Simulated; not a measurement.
# GeH2+ (doublet): the correlation ladder, cc-pVTZ, part 2 of 2

Gaussian basis; cc-pVTZ, core rule «outside noble gas», up to 14 orbitals frozen.

## (8) CCSDT(Q) on UHF

in.yaml

```yaml
crystal:
  periodic: [false, false, false]
  atoms:
    - {symbol: Ge, position_ang: [0.000000, -0.020660, 0.000000]}
    - {symbol: H, position_ang: [0.000000, 0.744460, -1.349862]}
    - {symbol: H, position_ang: [0.000000, 0.744460, 1.349862]}
basis:
  gaussian: {orbitals: cc-pVTZ}
total_charge: 1
magnetization: {spin_polarized: true, initial_magnetization: 1}
correlation: {method: ccsdt_q, electrons: outside_noble_gas}
```

Started as:

```sh
dft run in.yaml --threads 1 --pin off --events-out ev --progress --plain --max-ram 2393MiB
```

What it wrote:

```text
Functional definition: HF
  name "HF"
  cite "Fock, Z. Phys. 61, 126 (1930) doi:10.1007/BF01340294"
  parent pbe
  exchange = exact_x
  correlation = 0
800 factors; integrals over basis functions are off by at most 1.3e-7 eV
mean field evaluation 1: about -56496.4431 eV, gradient 6.8e0 eV
mean field evaluation 2: about -56496.4440 eV, gradient 6.8e0 eV
mean field evaluation 4: about -56496.9605 eV, gradient 8.4e-1 eV
mean field evaluation 8: about -56496.9697 eV, gradient 1.0e-3 eV
mean field evaluation 16: about -56496.9697 eV, gradient 3.0e-6 eV
mean field evaluation 32: about -56494.8071 eV, gradient 4.3e-1 eV
mean field -56496.96973504 eV, -2076.2253427411 hartree, gradient 3.0e-6 eV, S^2 0.758063; 1 other end points of the search recorded, 0 dependent functions left out
determinant -56496.96973504 eV, -2076.2253427411 hartree, with singles and doubles -56499.55306458 eV, -2076.3202783509 hartree
determinant -56494.81260664 eV, -2076.1460697348 hartree, with singles and doubles -56497.62806141 eV, -2076.2495357889 hartree
14 core orbitals not correlated: weight in the atoms' cores, before any rotation towards them, 1.000 or more for the frozen orbitals, at most 0.000 for the correlated occupied ones
reference -56496.96973504 eV, -2076.2253427411 hartree; 3, 2 occupied and 54, 55 virtual orbitals, 800 factors
second order -1.97924619 eV of doubles, -0.00000000 eV of singles
cycle   1  -2.33668486 eV  change   -3.6e-1 eV  update   5.2e-2
cycle   2  -2.56293884 eV  change   -2.3e-1 eV  update   2.4e-2
cycle   3  -2.57071373 eV  change   -7.8e-3 eV  update   7.2e-3
cycle   4  -2.57571591 eV  change   -5.0e-3 eV  update   3.3e-3
cycle   5  -2.57619968 eV  change   -4.8e-4 eV  update   1.1e-3
cycle   6  -2.57577148 eV  change    4.3e-4 eV  update   3.9e-4
cycle   7  -2.57591355 eV  change   -1.4e-4 eV  update   1.5e-4
cycle   8  -2.57597894 eV  change   -6.5e-5 eV  update   4.7e-5
cycle   9  -2.57594341 eV  change    3.6e-5 eV  update   1.9e-5
cycle  10  -2.57594490 eV  change   -1.5e-6 eV  update   7.4e-6
cycle  11  -2.57594569 eV  change   -7.9e-7 eV  update   2.7e-6
cycle  12  -2.57594581 eV  change   -1.2e-7 eV  update   8.5e-7
cycle  13  -2.57594525 eV  change    5.6e-7 eV  update   3.6e-7
cycle  14  -2.57594503 eV  change    2.1e-7 eV  update   1.3e-7
perturbative correction -0.00081652 eV, -0.0000300066 hartree
Total energy: -56499.54649659 eV, -2076.3200369816 hartree
```

Run time: 21 s. Hardware: 1 thread of Arm Neoverse V2, shared host; peak memory 0.38 GiB.

From the report: ⟨S²⟩ of the determinant 0.758 (pure doublet: 0.75); correlation -2.5768 eV; T1 0.015; largest double amplitude 0.06.

## (9) CASSCF and MRCISD+Q, 5 electrons in 6 orbitals

in.yaml: that of step 8 with these lines changed.

```diff
@@ -9,3 +9,3 @@
 total_charge: 1
-magnetization: {spin_polarized: true, initial_magnetization: 1}
-correlation: {method: ccsdt_q, electrons: outside_noble_gas}
+magnetization: {spin_polarized: false, initial_magnetization: 1}
+correlation: {method: fic_mrcisd_q, electrons: outside_noble_gas, active_space: {window: {electrons: 5, orbitals: 6}, shells: [{species: Ge, l: s, shell: 4}, {species: Ge, l: p, shell: 4}, {species: H, l: s, shell: 1}]}}
```

Launched as before.

What it wrote:

```text
Functional definition: HF
  name "HF"
  cite "Fock, Z. Phys. 61, 126 (1930) doi:10.1007/BF01340294"
  parent pbe
  exchange = exact_x
  correlation = 0
800 factors; integrals over basis functions are off by at most 1.3e-7 eV
mean field evaluation 1: about -56496.4344 eV, gradient 7.9e0 eV
mean field evaluation 2: about -56496.4352 eV, gradient 7.9e0 eV
mean field evaluation 4: about -56496.8975 eV, gradient 7.7e-1 eV
mean field evaluation 8: about -56496.9049 eV, gradient 4.0e-4 eV
mean field -56496.90491848 eV, -2076.2229607767 hartree, gradient 2.0e-6 eV, S^2 0.750000; 0 other end points of the search recorded, 0 dependent functions left out
reference -56496.90491848 eV, -2076.2229607767 hartree; 17, 16 occupied and 54, 55 virtual orbitals, 800 factors
state -56497.96578964 eV, -2076.2619470725 hartree
contracted CI cycle   1: correlation 0.00000000 eV, 0.0000000000 hartree, residual 1.04e1 eV
contracted CI cycle   2: correlation -1.45053857 eV, -0.0533063093 hartree, residual 2.36e0 eV
contracted CI cycle   3: correlation -1.52267441 eV, -0.0559572525 hartree, residual 5.68e-1 eV
contracted CI cycle   4: correlation -1.52653117 eV, -0.0560989859 hartree, residual 1.46e-1 eV
contracted CI cycle   5: correlation -1.52675671 eV, -0.0561072742 hartree, residual 3.56e-2 eV
contracted CI cycle   6: correlation -1.52677077 eV, -0.0561077909 hartree, residual 8.40e-3 eV
contracted CI cycle   7: correlation -1.52677162 eV, -0.0561078222 hartree, residual 2.13e-3 eV
contracted CI cycle   8: correlation -1.52677168 eV, -0.0561078242 hartree, residual 5.77e-4 eV
state -56497.96578964 eV, -2076.2619470725 hartree; corrected -56499.53966468 eV, -2076.3197859135 hartree
Total energy: -56499.53966468 eV, -2076.3197859135 hartree
Checks for a lower state left out: starts, orbital_swaps
```

Run time: 2.7 s. Hardware: 1 thread of Arm Neoverse V2, shared host.

From the report: 76 determinants; active occupations 1.97, 1.96, 1.00, 0.03, 0.02, 0.01.

## (10) CASSCF and NEVPT4(SD), 5 electrons in 6 orbitals

in.yaml

```yaml
crystal:
  periodic: [false, false, false]
  atoms:
    - {symbol: Ge, position_ang: [0.000000, -0.020660, 0.000000]}
    - {symbol: H, position_ang: [0.000000, 0.744460, -1.349862]}
    - {symbol: H, position_ang: [0.000000, 0.744460, 1.349862]}
basis:
  gaussian: {orbitals: cc-pVTZ}
total_charge: 1
magnetization: {spin_polarized: false, initial_magnetization: 1}
correlation: {method: fic_nevpt4_sd, electrons: outside_noble_gas, active_space: {window: {electrons: 5, orbitals: 6}, shells: [{species: Ge, l: s, shell: 4}, {species: Ge, l: p, shell: 4}, {species: H, l: s, shell: 1}]}}
```

Same command.

What it wrote:

```text
Functional definition: HF
  name "HF"
  cite "Fock, Z. Phys. 61, 126 (1930) doi:10.1007/BF01340294"
  parent pbe
  exchange = exact_x
  correlation = 0
800 factors; integrals over basis functions are off by at most 1.3e-7 eV
mean field evaluation 1: about -56496.4344 eV, gradient 7.9e0 eV
mean field evaluation 2: about -56496.4352 eV, gradient 7.9e0 eV
mean field evaluation 4: about -56496.8975 eV, gradient 7.7e-1 eV
mean field evaluation 8: about -56496.9049 eV, gradient 4.0e-4 eV
mean field -56496.90491848 eV, -2076.2229607767 hartree, gradient 2.0e-6 eV, S^2 0.750000; 0 other end points of the search recorded, 0 dependent functions left out
reference -56496.90491848 eV, -2076.2229607767 hartree; 17, 16 occupied and 54, 55 virtual orbitals, 800 factors
state -56497.96578964 eV, -2076.2619470725 hartree
state -56497.96578964 eV, -2076.2619470725 hartree; corrected -56499.47757240 eV, -2076.3175040641 hartree
Total energy: -56499.47757240 eV, -2076.3175040641 hartree
Checks for a lower state left out: starts, orbital_swaps
```

It took 2.5 s on 1 thread of Arm Neoverse V2, shared host.

From the report: 76 determinants; active occupations 1.97, 1.96, 1.00, 0.03, 0.02, 0.01.

## (11) CASSCF and NEVPT2, 5 electrons in 6 orbitals

in.yaml

```yaml
crystal:
  periodic: [false, false, false]
  atoms:
    - {symbol: Ge, position_ang: [0.000000, -0.020660, 0.000000]}
    - {symbol: H, position_ang: [0.000000, 0.744460, -1.349862]}
    - {symbol: H, position_ang: [0.000000, 0.744460, 1.349862]}
basis:
  gaussian: {orbitals: cc-pVTZ}
total_charge: 1
magnetization: {spin_polarized: false, initial_magnetization: 1}
correlation: {method: sc_nevpt2, electrons: outside_noble_gas, active_space: {window: {electrons: 5, orbitals: 6}, shells: [{species: Ge, l: s, shell: 4}, {species: Ge, l: p, shell: 4}, {species: H, l: s, shell: 1}]}}
```

Same command.

What it wrote:

```text
Functional definition: HF
  name "HF"
  cite "Fock, Z. Phys. 61, 126 (1930) doi:10.1007/BF01340294"
  parent pbe
  exchange = exact_x
  correlation = 0
800 factors; integrals over basis functions are off by at most 1.3e-7 eV
mean field evaluation 1: about -56496.4344 eV, gradient 7.9e0 eV
mean field evaluation 2: about -56496.4352 eV, gradient 7.9e0 eV
mean field evaluation 4: about -56496.8975 eV, gradient 7.7e-1 eV
mean field evaluation 8: about -56496.9049 eV, gradient 4.0e-4 eV
mean field -56496.90491848 eV, -2076.2229607767 hartree, gradient 2.0e-6 eV, S^2 0.750000; 0 other end points of the search recorded, 0 dependent functions left out
reference -56496.90491848 eV, -2076.2229607767 hartree; 17, 16 occupied and 54, 55 virtual orbitals, 800 factors
state -56497.96578964 eV, -2076.2619470725 hartree
state -56497.96578964 eV, -2076.2619470725 hartree; corrected -56499.10992549 eV, -2076.3039932896 hartree
Total energy: -56499.10992549 eV, -2076.3039932896 hartree
Checks for a lower state left out: starts, orbital_swaps
```

Wall time 2 s (1 thread of Arm Neoverse V2, shared host).

From the report: 76 determinants; active occupations 1.97, 1.96, 1.00, 0.03, 0.02, 0.01.

## (12) Natural occupations

Natural occupations of the CASSCF valence state about the gap (report; correlated orbitals 1 to 6): 1.973, 1.963, 0.999, 0.031, 0.020, 0.015. The count of effectively unpaired electrons, Σ n²(2 − n)², is 1.01; a single determinant of this spin has 1.

## (13) The ladder

The yardstick is UCCSDT(Q), where the cluster series has nearly closed. Rows without a time come out of other runs: HF, MP2 and CCSD of CCSD(T), CCSDT of CCSDT(Q), CASSCF and MRCISD of the multireference runs. The times of RCCSD(T), UCCSD(T) include forces.

Differences are taken before rounding.

| method | energy from the lowest RHF (meV) | from UCCSDT(Q) (meV) | time |
| --- | --- | --- | --- |
| RHF | 0.0 | +2641.6 |  |
| UHF | -64.8 | +2576.8 |  |
| RMP2 | -2034.1 | +607.5 |  |
| UMP2 | -2044.0 | +597.5 |  |
| CISD | -2511.0 | +130.6 | 1.4 s |
| RCCSD | -2567.4 | +74.2 |  |
| UCCSD | -2575.3 | +66.3 |  |
| RCCSD(T) | -2619.9 | +21.7 | 4.8 s |
| UCCSD(T) | -2626.1 | +15.5 | 4.8 s |
| BCCD(T) | -2620.2 | +21.4 | 2.2 s |
| RCCSDT | -2634.5 | +7.1 |  |
| UCCSDT | -2640.8 | +0.8 |  |
| RCCSDT(Q) | -2635.3 | +6.3 | 22 s |
| UCCSDT(Q) | -2641.6 | 0 | 21 s |
| CASSCF valence | -1060.9 | +1580.7 |  |
| NEVPT2 valence | -2205.0 | +436.6 | 2 s |
| NEVPT4(SD) valence | -2572.7 | +68.9 | 2.5 s |
| MRCISD valence | -2587.7 | +53.9 |  |
| MRCISD+Q valence | -2634.8 | +6.8 | 2.7 s |

Among the levels timed on like hardware and quicker than the yardstick, those that no quicker one beats, quickest first: CISD (1.4 s, +130.6 meV); BCCD(T) (2.2 s, +21.4 meV); MRCISD+Q valence (2.7 s, +6.8 meV).

## (14) Results

What follows sums up all 2 parts.

| quantity | value |
| --- | --- |
| UCCSDT(Q) below the RHF energy | -2.6416 eV |
| RMP2 from UCCSDT(Q) | +607.5 meV |
| UMP2 from UCCSDT(Q) | +597.5 meV |
| RCCSD from UCCSDT(Q) | +74.2 meV |
| RCCSD(T) from UCCSDT(Q) | +21.7 meV |
| UCCSD(T) from UCCSDT(Q) | +15.5 meV |
| RCCSDT(Q) from UCCSDT(Q) | +6.3 meV |
| NEVPT2 valence from UCCSDT(Q) | +436.6 meV |
| NEVPT4(SD) valence from UCCSDT(Q) | +68.9 meV |
| MRCISD+Q valence from UCCSDT(Q) | +6.8 meV |
| levels within 1 kcal/mol (43 meV) | RCCSD(T), UCCSD(T), BCCD(T), RCCSDT, UCCSDT, RCCSDT(Q), MRCISD+Q valence |
| T1 diagnostic | 0.021 |
| effectively unpaired electrons | 1.01 |

What this shows: RCCSD(T) lands +21.7 meV from the yardstick (0.8 % of the correlation energy). One determinant dominates. Of the multireference levels listed MRCISD+Q valence comes nearest in total energy (+6.8 meV), which doesn't show that its space is the better one. These misses are within one basis, not against nature; the frozen cores of restricted and unrestricted runs differ, which can shift their rows.

For cost: MRCISD+Q valence gets within 6.8 meV in 2.7 s, where UCCSDT(Q) took 21 s; the quickest level in the cost chart, CISD, takes 1.4 s and misses by 130.6 meV.
